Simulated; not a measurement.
# LaCl: response to strain

Aim: deform LaCl (zz strain of +2 %) and compute stress, forces and field gradients with LAPW, PAW and all-electron datasets made for the crystal.

Computed with an electronic-structure code (DFT PBEsol, scalar-relativistic, unless a step's input says otherwise).

## (1) The system as given

Symmetry: R-3m, No. 166, trigonal system. The conventional cell has a = 4.103 Å, b = 4.103 Å, c = 27.596 Å, α = 90.00°, β = 90.00°, γ = 120.00°. La (site symmetry 3m) has 3 Cl at 2.91 Å in its first shell of neighbours. Around Cl (site symmetry 3m) lie 3 La at 2.91 Å.

Coordinates:

```cif
data_structure
_symmetry_space_group_name_H-M 'R-3m:H'
_symmetry_Int_Tables_number 166
_cell_length_a 4.1026
_cell_length_b 4.1026
_cell_length_c 27.5960
_cell_angle_alpha 90.000
_cell_angle_beta 90.000
_cell_angle_gamma 120.000
_cell_volume 402.25
loop_
_atom_site_label
_atom_site_type_symbol
_atom_site_symmetry_multiplicity
_atom_site_Wyckoff_symbol
_atom_site_fract_x
_atom_site_fract_y
_atom_site_fract_z
_atom_site_occupancy
La1 La 6 c 0.00000 0.00000 0.22101 1
Cl1 Cl 6 c 0.33333 0.66667 0.05097 1
```

The file gives the conventional cell by its symmetry; the runs use the cell typed in the input.

Atoms are numbered in the order of the input: La1, La2, Cl3, Cl4.

## (2) The deformed structure

Space group R-3m before, R-3m after.

## (3) LAPW, all electrons

File input.yaml:

```yaml
crystal:
  lattice:
    - [2.0513009047, 1.1843191295, 9.3826434]
    - [-2.0513009047, 1.1843191295, 9.3826434]
    - [0.0, -2.368638259, 9.3826434]
  atoms:
    - { symbol: La, position: [0.22101, 0.22101, 0.22101] }
    - { symbol: La, position: [0.77899, 0.77899, 0.77899] }
    - { symbol: Cl, position: [0.3843, 0.3843, 0.3843] }
    - { symbol: Cl, position: [0.6157, 0.6157, 0.6157] }
kpoints:
  mp_grid: { grid: [8, 8, 8] }
  band_path:
    path:
      - [0.0, 0.0, 0.0]
      - [0.5, 0.5, 0.5]
      - [0.8227115899, 0.1772884101, 0.5]
      - [0.5, -0.1772884101, 0.1772884101]
      - [0.5, 0.0, 0.0]
      - [0.0, 0.0, 0.0]
      - [0.3386442051, -0.3386442051, 0.0]
      - [0.6613557949, 0.0, 0.3386442051]
      - [0.5, 0.0, 0.5]
    npoints: 5
scf:
  occupations: { method: fermi_dirac, width: 0.03 }
hamiltonian:
  xc: pbesol
  pseudopotentials: { kind: all_electron, lapw: { basis_error: 0.0005 } }
output:
  forces: true
  stress: true
  eigenvalues: true
```

Run with:

```bash
dft run input.yaml --threads 1 --pin off --max-ram 4096MiB --backend cpu --events-out ev --progress --plain --runs-dir out
```

Output:

```text
LAPW: plane waves up to 6.998 Å⁻¹, error target 5.0e-4 eV per atom; small_component_spin mean_spin; Cl in spheres of 1.388 Å, 15 of its electrons in bands, Dirac shells []; La in spheres of 1.543 Å, 29 of its electrons in bands, Dirac shells []
Engine: dft
Pseudopotentials: kind: all_electron
Pseudopotential: La, LAPW, valence charge 29, Koelling and Harmon's equation, gaussian nucleus
Pseudopotential: Cl, LAPW, valence charge 15, Koelling and Harmon's equation, gaussian nucleus
Functional definition: PBEsol
  exchange = pbesol_x
  correlation = pbesol_c
Crystal: 4 atoms, lattice volume = 136.765 Å³
Basis set: ecut = 186.58985728275107 eV, 795 PW (Γ), FFT grids on a1−a3, a2−a3, a3, exchange–correlation at level 2
Bands: 53, of which v1, the nominal top of the filled ones, is band 44 counted from 1 (43 counted from 0)
Symmetry: 12 space group operations
Space group: R-3m (ITA 166), of the structure as read, at distance tolerance 5.2e-5 Å
k-points: 65 of 512
Non-local potential: La, projectors of the file, none
Non-local potential: Cl, projectors of the file, none
Initial density: superposition of atomic densities (chi_scale 0.1, normalization cell, long waves of neutral atoms (reshape's long-wave potential 3.34 eV rms, cloud 3.09 Å wide))
Initial wavefunctions: plane waves of lowest kinetic energy (no species holds an atomic orbital)
Functional: x = pbesol(κ = 0.804, μ = 0.12345679012345678), c = pbesol(β = 0.046)
iter 1 solved again at ethr=2.01e-3 eV; its pass at ethr=1.00e-1 eV (dr2=1.77e0 eV) is discarded
SCF iter   1: F=—  HF=-487123.488512 eV  |F-HF|=—  |Δ(HF+E_count)|=         —  Δρ=1.64e-2  dr2=1.77e0  ethr=2.01e-3  ⟨swp⟩=2.1  Hψ=21880  notcnv=0
preconditioner: auto → LDOS  [metal: Δε(μ)=0.003 eV  Ē_g=11.202 eV  σ=0.030 eV  W_gap=0.02  n_scr=42 (ndim 8)  ℏωp=18.0 eV  f_vac=0.101  D(μ)=13.53/eV (n_scr^D=180)  β→1.0]
SCF iter   2: F=—  HF=-487123.242091 eV  |F-HF|=—  |Δ(HF+E_count)|=   2.46e-1  Δρ=1.17e-2  dr2=2.98e-1  ethr=2.01e-3  ⟨swp⟩=3.2  Hψ=12326  notcnv=0
SCF iter   3: F=—  HF=-487123.095033 eV  |F-HF|=—  |Δ(HF+E_count)|=   1.47e-1  Δρ=4.08e-3  dr2=2.01e-1  ethr=3.39e-4  ⟨swp⟩=3.2  Hψ=12182  notcnv=0
SCF iter   4: F=—  HF=-487123.069983 eV  |F-HF|=—  |Δ(HF+E_count)|=   2.50e-2  Δρ=2.16e-3  dr2=5.24e-2  ethr=2.29e-4  ⟨swp⟩=2.1  Hψ=11071  notcnv=0
SCF iter   5: F=—  HF=-487123.063179 eV  |F-HF|=—  |Δ(HF+E_count)|=         —  Δρ=8.66e-4  dr2=6.75e-3  ethr=5.96e-5  ⟨swp⟩=3.0  Hψ=11460  notcnv=0
the basis was enlarged: its passes take 868.1 KiB over the memory plan, 1 of 1 planned eigensolver slots
iter 6 solved again at ethr=5.77e-7 eV; its pass at ethr=7.67e-6 eV (dr2=5.08e-4 eV) is discarded
SCF iter   6: F=—  HF=-487123.061035 eV  |F-HF|=—  |Δ(HF+E_count)|=   2.14e-3  Δρ=4.42e-4  dr2=5.05e-4  ethr=5.77e-7  ⟨swp⟩=2.0  Hψ=17987  notcnv=0
SCF iter   7: F=—  HF=-487123.060888 eV  |F-HF|=—  |Δ(HF+E_count)|=   1.47e-4  Δρ=2.27e-4  dr2=7.30e-5  ethr=5.74e-7  ⟨swp⟩=3.0  Hψ=11181  notcnv=0
SCF iter   8: F=—  HF=-487123.060885 eV  |F-HF|=—  |Δ(HF+E_count)|=   3.15e-6  Δρ=8.14e-5  dr2=6.11e-6  ethr=8.30e-8  ⟨swp⟩=3.0  Hψ=10970  notcnv=0
SCF iter   9: F=—  HF=-487123.060885 eV  |F-HF|=—  |Δ(HF+E_count)|=   2.58e-7  Δρ=2.38e-5  dr2=3.89e-7  ethr=6.94e-9  ⟨swp⟩=3.0  Hψ=10894  notcnv=0
SCF iter  10: F=—  HF=-487123.060885 eV  |F-HF|=—  |Δ(HF+E_count)|=   1.18e-7  Δρ=8.24e-6  dr2=6.25e-8  ethr=4.42e-10  ⟨swp⟩=3.0  Hψ=10919  notcnv=0
SCF iter  11: F=-487123.060885 eV  HF=-487123.060885 eV  |F-HF|=3.09e-9  |Δ(HF+E_count)|=   4.09e-8  Δρ=4.52e-6  dr2=1.57e-8  ethr=7.11e-11  ⟨swp⟩=3.0  Hψ=10919  notcnv=0
SCF 1 converged in 11 iterations: F = -487123.060885 eV  dr2 = 1.57e-8
NSCF: frozen V_eff on 41 k-points
SCF converged after 11 iterations
Free energy (F): -487123.060885 eV
Harris-Foulkes:  -487123.060885 eV  (|F-HF|=3.09e-9)
Internal energy: -487123.027161 eV  (E = F + TS)
E sigma→0 (E₀):  -487123.044023 eV
Entropy (-TS):   -0.033724 eV (-8.431 meV/atom)
Fermi energy:    9.298796 eV
--- Per-component energies (eV) ---
  E_band       = -8179.110907
  E_kinetic    = 518632.825634
  E_xc         = -12415.595365
  E_electrostatic = -993340.257429  (all electrons and nuclei)
  E_smearing   = -0.033724  (= −TS)
  E_closure    = 0.000000  (closes the sum)
  E_atoms      = -487102.951231  (free atoms, spherical and without spin; not in F)
  Σ components = -487123.060885   (vs F -487123.060885, Δ=0.00e0)
  Basis errors (estimates in eV, not in F): energy 2.7e-4 per atom: plane waves 2.5e-4 (1.4e-4 summed), levels above the bands 2.1e-22, relativity 1.0e-8, radial functions 2.1e-5, core shells 4.8e-10; eigenvalues (radial functions only) 5.6e-7; not estimated: angular momenta, meshes, grids; target (lapw.basis_error) 5.0e-4; muffin-tin radii Cl 1.388 Å, La 1.543 Å
--- Forces (eV/Å), atoms counted from 1 ---
  atom   1  La    -0.00000000     0.00000000    -0.04280704
  atom   2  La     0.00000000    -0.00000000     0.04280704
  atom   3  Cl     0.00000000     0.00000000     0.25011360
  atom   4  Cl    -0.00000000    -0.00000000    -0.25011360
  max |Σ_I F_I| component: 1.16e-18 eV/Å
--- Stress (GPa, compression-positive) ---
       -2.251744       0.000000       0.000000
        0.000000      -2.251744      -0.000000
        0.000000      -0.000000      -1.730855
  P = ⅓ Tr σ = -2.0781 GPa (-20.781 kbar)
--- Band table (eV; the first three rows and the last of 65) ---
  k-point 0: bands = ["-250.4327", "-250.4327", "-237.8351", "-237.8351", "-184.1220", "-184.1220", "-184.1220", "-184.1220", "-184.1109", "-184.1109", "-177.0463", "-177.0463", "-177.0463", "-177.0463", "-177.0417", "-177.0417", "-88.2706", "-88.2706", "-88.2705", "-88.2705", "-88.2596", "-88.2596", "-88.2596", "-88.2596", "-88.2501", "-88.2501", "-23.9699", "-23.9077", "-8.4519", "-8.1255", "-7.4108", "-7.4108", "-7.3323", "-7.3323", "-6.6262", "-6.2791", "3.7012", "4.5742", "4.5742", "4.6035", "4.7304", "4.7304", "7.9182", "8.8968", "10.3960", "10.4367", "10.4367", "10.5249", "10.5249", "10.5727", "10.7600", "10.7600", "10.7774"]
  k-point 1: bands = ["-250.4327", "-250.4327", "-237.8351", "-237.8351", "-184.1220", "-184.1220", "-184.1220", "-184.1220", "-184.1109", "-184.1109", "-177.0463", "-177.0463", "-177.0463", "-177.0463", "-177.0417", "-177.0417", "-88.2706", "-88.2706", "-88.2705", "-88.2705", "-88.2596", "-88.2596", "-88.2596", "-88.2596", "-88.2501", "-88.2501", "-23.9609", "-23.9028", "-8.4039", "-8.1600", "-7.5116", "-7.4345", "-7.4240", "-7.3464", "-6.5394", "-6.3024", "3.7819", "4.4633", "4.5581", "4.5905", "4.6666", "4.7352", "8.1711", "8.9033", "9.9049", "10.4357", "10.4835", "10.5271", "10.5415", "10.6270", "10.7262", "10.7305", "10.7631"]
  k-point 2: bands = ["-250.4327", "-250.4327", "-237.8351", "-237.8351", "-184.1220", "-184.1220", "-184.1220", "-184.1220", "-184.1109", "-184.1109", "-177.0463", "-177.0463", "-177.0463", "-177.0463", "-177.0417", "-177.0417", "-88.2706", "-88.2705", "-88.2705", "-88.2705", "-88.2596", "-88.2596", "-88.2596", "-88.2596", "-88.2501", "-88.2501", "-23.9382", "-23.8917", "-8.3215", "-8.2445", "-7.7833", "-7.4891", "-7.4453", "-7.3820", "-6.4556", "-6.3658", "3.8395", "4.2660", "4.4395", "4.5233", "4.7298", "4.7447", "8.5879", "8.9582", "9.4227", "10.3010", "10.4745", "10.5362", "10.5626", "10.5641", "10.6835", "10.7023", "10.7573"]
  k-point 64: bands = ["-250.4327", "-250.4327", "-237.8351", "-237.8351", "-184.1220", "-184.1220", "-184.1220", "-184.1220", "-184.1109", "-184.1109", "-177.0463", "-177.0463", "-177.0463", "-177.0463", "-177.0417", "-177.0417", "-88.2706", "-88.2706", "-88.2705", "-88.2705", "-88.2596", "-88.2596", "-88.2596", "-88.2596", "-88.2501", "-88.2501", "-23.9699", "-23.9077", "-8.3895", "-8.2117", "-7.4107", "-7.4107", "-7.3324", "-7.3324", "-6.4955", "-6.3863", "3.7623", "4.4898", "4.5990", "4.5990", "4.7045", "4.7045", "8.2043", "8.7669", "10.4004", "10.4189", "10.4189", "10.5306", "10.5306", "10.5782", "10.6335", "10.7533", "10.7533"]
```

It took 98 s on 1 thread of Arm Neoverse V2, shared host; peak memory 0.66 GiB.

Result: pressure -2.08 GPa; no gap; largest force 0.250 eV/Å.

## (4) PAW with frozen cores

File input.yaml:

```yaml
crystal:
  lattice:
    - [2.0513009047, 1.1843191295, 9.3826434]
    - [-2.0513009047, 1.1843191295, 9.3826434]
    - [0.0, -2.368638259, 9.3826434]
  atoms:
    - { symbol: La, position: [0.22101, 0.22101, 0.22101] }
    - { symbol: La, position: [0.77899, 0.77899, 0.77899] }
    - { symbol: Cl, position: [0.3843, 0.3843, 0.3843] }
    - { symbol: Cl, position: [0.6157, 0.6157, 0.6157] }
kpoints:
  mp_grid: { grid: [8, 8, 8] }
scf:
  occupations: { method: fermi_dirac, width: 0.03 }
hamiltonian:
  xc: pbesol
  pseudopotentials: { kind: paw }
output:
  forces: true
  stress: true
  eigenvalues: true
  efg: { contact_densities: true }
```

Run with:

```bash
dft run input.yaml --threads 1 --pin off --max-ram 4096MiB --backend cpu --events-out ev --progress --plain --runs-dir out
```

Output:

```text
basis.fft_grid_basis auto: the FFT boxes are laid along the combinations [[1, 0, -1], [0, 1, -1], [0, 0, 1]] of the cell's own vectors, 4.103, 4.103 and 9.677 Å long. The dense box has 30×30×72 points. Along the cell's own vectors, as sized, it would have 72×72×72, 5.76 times as many. Of the 12 symmetry operations that the crystal satisfies within crystal.symmetry.tolerance (time reversal apart; of a slab, those that keep its plane) the dense box along the cell's own vectors carries 12, and the one as laid loses 8 of those. basis.fft_grid_basis: typed keeps the cell's own vectors: state it where this run's energies or levels are differenced outside the engine with another run's, or held beside a run that keeps those vectors.
La: output.efg is read without spin–orbit coupling, which moves field gradients at and beside such atoms by some per cent and up to a factor of two; PAW files take it under magnetization.noncollinear and magnetization.spin_orbit
[... 1 set-up line as earlier in the session ...]
Pseudopotentials: kind: paw
Pseudopotential: La, paw, valence charge 11, recommended cutoff 420 eV (normal)
Pseudopotential: Cl, paw, valence charge 7, recommended cutoff 420 eV (normal)
[... 3 set-up lines as earlier in the session ...]
Crystal: 4 atoms, lattice volume = 136.765 Å³
Basis set: ecut = 420 eV, 2629 PW (Γ), FFT grids on a1−a3, a2−a3, a3, exchange–correlation on 60×60×144 points (8 copies of the dense FFT grid, shifted against one another)
Bands: 22, of which v1, the nominal top of the filled ones, is band 18 counted from 1 (17 counted from 0)
[... 2 set-up lines as earlier in the session ...]
k-points: 65 of 512
Non-local potential: La, projectors of the file, l = 0: 3, l = 1: 2, l = 2: 2, l = 3: 3
Non-local potential: Cl, projectors of the file, l = 0: 2, l = 1: 2, l = 2: 2
PAW form: soft (Blöchl's): semilocal exchange-correlation on the pseudo side does not see the compensation charge
PAW frozen core: La, regenerated for the run's functional, and the local potential with it (the file was generated under x = pbe(κ = 0.804, μ = 0.2195149727645171), c = pbe(β = 0.06672455060314922))
PAW frozen core: Cl, regenerated for the run's functional, and the local potential with it (the file was generated under x = pbe(κ = 0.804, μ = 0.2195149727645171), c = pbe(β = 0.06672455060314922))
PAW one-centre angular grid: La, 590 points (default); XC on 64 Gauss nodes
PAW one-centre angular grid: Cl, 110 points (default); XC on 64 Gauss nodes
Initial density: superposition of atomic densities (neutral atoms: chi_scale 0, normalization atom), corrected by the library's trained network
Initial wavefunctions: pseudopotential atomic-orbital guess
[... 1 set-up line as earlier in the session ...]
SCF iter   1: F=—  HF=-14449.697434 eV  |F-HF|=—  |Δ(HF+E_count)|=         —  Δρ=5.10e-3  dr2=2.25e-2  ethr=1.77e-3  ⟨swp⟩=7.2  Hψ=7228  notcnv=0
preconditioner: auto → LDOS  [metal: Δε(μ)=0.005 eV  Ē_g=11.127 eV  σ=0.030 eV  W_gap=0.04  n_scr=30 (ndim 8)  ℏωp=18.0 eV  f_vac=0.037  D(μ)=12.18/eV (n_scr^D=154)  β→1.0]
SCF iter   2: F=—  HF=-14449.697788 eV  |F-HF|=—  |Δ(HF+E_count)|=   3.54e-4  Δρ=1.40e-3  dr2=2.78e-3  ethr=6.24e-5  ⟨swp⟩=3.8  Hψ=3411  notcnv=0
SCF iter   3: F=—  HF=-14449.697882 eV  |F-HF|=—  |Δ(HF+E_count)|=   9.34e-5  Δρ=8.26e-4  dr2=1.25e-3  ethr=7.71e-6  ⟨swp⟩=2.9  Hψ=2780  notcnv=0  defer=2
SCF iter   4: F=—  HF=-14449.697627 eV  |F-HF|=—  |Δ(HF+E_count)|=   2.55e-4  Δρ=3.51e-4  dr2=1.07e-4  ethr=3.48e-6  ⟨swp⟩=2.2  Hψ=2473  notcnv=0
SCF iter   5: F=—  HF=-14449.697669 eV  |F-HF|=—  |Δ(HF+E_count)|=   4.22e-5  Δρ=1.51e-4  dr2=1.84e-5  ethr=2.97e-7  ⟨swp⟩=2.0  Hψ=2110  notcnv=0
SCF iter   6: F=—  HF=-14449.697676 eV  |F-HF|=—  |Δ(HF+E_count)|=   7.14e-6  Δρ=6.31e-5  dr2=4.09e-6  ethr=5.12e-8  ⟨swp⟩=2.0  Hψ=2151  notcnv=0
SCF iter   7: F=—  HF=-14449.697677 eV  |F-HF|=—  |Δ(HF+E_count)|=   1.05e-6  Δρ=2.28e-5  dr2=1.00e-6  ethr=1.14e-8  ⟨swp⟩=2.3  Hψ=2423  notcnv=0
SCF iter   8: F=—  HF=-14449.697677 eV  |F-HF|=—  |Δ(HF+E_count)|=   2.52e-8  Δρ=6.39e-6  dr2=1.48e-7  ethr=2.78e-9  ⟨swp⟩=2.0  Hψ=2345  notcnv=0
SCF iter   9: F=-14449.697677 eV  HF=-14449.697677 eV  |F-HF|=1.98e-8  |Δ(HF+E_count)|=   1.74e-9  Δρ=2.27e-6  dr2=2.60e-8  ethr=2.78e-10  ⟨swp⟩=9.0  Hψ=6577  notcnv=0
SCF 1 converged in 9 iterations: F = -14449.697677 eV  dr2 = 2.60e-8
SCF converged after 9 iterations
Free energy (F): -14449.697677 eV
Harris-Foulkes:  -14449.697677 eV  (|F-HF|=1.98e-8)
Internal energy: -14449.663936 eV  (E = F + TS)
E sigma→0 (E₀):  -14449.680807 eV
Entropy (-TS):   -0.033741 eV (-8.435 meV/atom)
Fermi energy:    7.452735 eV
--- Per-component energies (eV) ---
  E_band       = -193.326577
  E_kinetic    = 701.495296
  E_local      = -1377.352532  (includes V_loc(G=0)·N_el)
  E_nonlocal   = 252.745496
  E_hartree    = 444.182674
  E_xc         = -485.555623
  E_vxc        = -533.081899  (∫ρ·V_xc dr)
  E_paw        = -11941.576019  (= ΣΔE_a)
  E_vpaw       = -125.497664  (= ΣTr[D̂ρ^β])
  E_aug_tail   = 0.000188  (compensation charges beyond the density's cutoff)
  E_ewald      = -2044.099298
  E_core_change = 0.495883  (= ΣΔE_core)
  E_smearing   = -0.033741  (= −TS)
  E_closure    = 0.000000  (closes the sum)
  Σ components = -14449.697677   (vs F -14449.697677, Δ=0.00e0)
--- Forces (eV/Å), atoms counted from 1 ---
  atom   1  La    -0.00000000     0.00000000    -0.04110212
  atom   2  La     0.00000000    -0.00000000     0.04110212
  atom   3  Cl     0.00000000    -0.00000000     0.25306546
  atom   4  Cl    -0.00000000     0.00000000    -0.25306546
  max |Σ_I F_I| component: 9.25e-18 eV/Å
--- Stress (GPa, compression-positive) ---
       -2.266679       0.000000       0.000000
        0.000000      -2.266679      -0.000000
        0.000000      -0.000000      -1.747947
  P = ⅓ Tr σ = -2.0938 GPa (-20.938 kbar)
--- PAW observables at the nuclei: V_zz in 10²¹ V/m², potentials from the cell's mean, atoms counted from 1 ---
  atom   1  La V_zz =    -2.055906   η = 0.0000   by run symmetry: allowed
            electrostatic potential = -9870.991279 V   contact ρ = 2244033.712537 e/Å³
  atom   2  La V_zz =    -2.055906   η = 0.0000   by run symmetry: allowed
            electrostatic potential = -9870.991279 V   contact ρ = 2244033.712537 e/Å³
  atom   3  Cl V_zz =    -0.744203   η = 0.0000   by run symmetry: allowed
            electrostatic potential = -1776.282549 V   contact ρ = 24018.162508 e/Å³
  atom   4  Cl V_zz =    -0.744203   η = 0.0000   by run symmetry: allowed
            electrostatic potential = -1776.282549 V   contact ρ = 24018.162508 e/Å³
--- Band table (eV; the first three rows and the last of 65) ---
  k-point 0: bands = ["-25.8187", "-25.7566", "-10.2986", "-9.9724", "-9.2578", "-9.2578", "-9.1794", "-9.1794", "-8.4735", "-8.1265", "1.8550", "2.7278", "2.7278", "2.7579", "2.8840", "2.8840", "6.0719", "7.0503", "8.5332", "8.5861", "8.5861", "8.6673"]
  k-point 1: bands = ["-25.8097", "-25.7517", "-10.2507", "-10.0069", "-9.3586", "-9.2815", "-9.2709", "-9.1935", "-8.3867", "-8.1498", "1.9356", "2.6170", "2.7117", "2.7441", "2.8208", "2.8888", "6.3249", "7.0572", "8.0550", "8.5836", "8.6235", "8.6684"]
  k-point 2: bands = ["-25.7870", "-25.7406", "-10.1684", "-10.0916", "-9.6300", "-9.3361", "-9.2921", "-9.2291", "-8.3030", "-8.2132", "1.9930", "2.4197", "2.5934", "2.6769", "2.8834", "2.8990", "6.7419", "7.1124", "7.5757", "8.4475", "8.6188", "8.6754"]
  k-point 64: bands = ["-25.8187", "-25.7566", "-10.2361", "-10.0586", "-9.2577", "-9.2577", "-9.1795", "-9.1795", "-8.3430", "-8.2335", "1.9159", "2.6443", "2.7525", "2.7525", "2.8581", "2.8581", "6.3578", "6.9204", "8.5378", "8.5696", "8.5696", "8.6726"]
```

Run time: 16 s. Hardware: 1 thread of Arm Neoverse V2, shared host; peak memory 0.53 GiB.

Read from it: pressure -2.09 GPa; no gap; largest force 0.253 eV/Å; Vzz La1 -2.06 (η = 0.00), Cl3 -0.74 (η = 0.00) (10²¹ V/m²).

(Continued in part 2 of 2.)
